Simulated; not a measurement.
Predict the output of the script below (unnamed code through its Python package).

`srmg.py`
```python
"""Move one atom of SrMg step by step, each SCF seeded by the last."""

import warnings

import dft
import numpy as np
import pandas as pd


def main() -> None:
    warnings.simplefilter("ignore", dft.DeckWarning)

    lattice = dft.Lattice.of(
        [4.051674, 0.0, 0.0],
        [-2.025837, 3.508853, 0.0],
        [0.0, 0.0, 5.58938],
    )
    sites = [
        ("Sr", [0.0, 0.0, 0.0]),
        ("Mg", [2 / 3, 1 / 3, 0.5]),
    ]
    crystal = dft.Crystal(lattice=lattice)
    for symbol, position in sites:
        crystal = crystal.atom(symbol, position)

    start = np.array(crystal.resolved().sites[0].position)
    previous, rows = None, []
    for step in range(6):
        target = start + step * 0.015 * np.eye(3)[2]
        model = (
            crystal.move(0, to=target).calculation()
            .occupations("fermi_dirac")
            .kpoints(6, 6, 4)
            .forces()
        )
        session = model.session()
        if previous is not None:
            session.seed_next_step(previous)
        previous = session.plan(retain="density").execute()
        rep = previous.report
        rows.append((step, rep["lagrangian_ev"], float(np.linalg.norm(rep["forces_ev_ang"][0])), rep["n_iterations"], rep["n_symmetry_ops"]))
    rows = [(row[0], 1000 * (row[1] - rows[0][1]), *row[2:]) for row in rows]
    print(pd.DataFrame(rows, columns=["step", "dE meV", "force on it eV/A", "iterations", "operations"]).round(4).to_string(index=False))


if __name__ == "__main__":
    main()
```

Running `python srmg.py` prints:
```text
 step   dE meV  force on it eV/A  iterations  operations
    0   0.0000            0.0000           6          12
    1   6.5402            0.1562           6           6
    2  26.3134            0.3162           6           6
    3  59.7582            0.4828           6           6
    4 107.5468            0.6587           6           6
    5 170.5189            0.8454           7           6
```

The mesh is modest for a metal, so energies can be off by several to tens of meV an atom and pressures by half a GPa or more; differences at equal mesh fare better. No functional is typed, so the default, PBE, holds. The structure comes from a database of computed cells and needn't be a stable or known phase. The first step keeps the crystal's symmetry; the moved atom lowers it. Hardware and time: 7.6 s on 1 thread of Intel(R) Xeon(R) 6975P-C (Granite Rapids) (shared host), peak memory 0.45 GiB.

(Lines on the test bed's own set-up are left out of the output.)
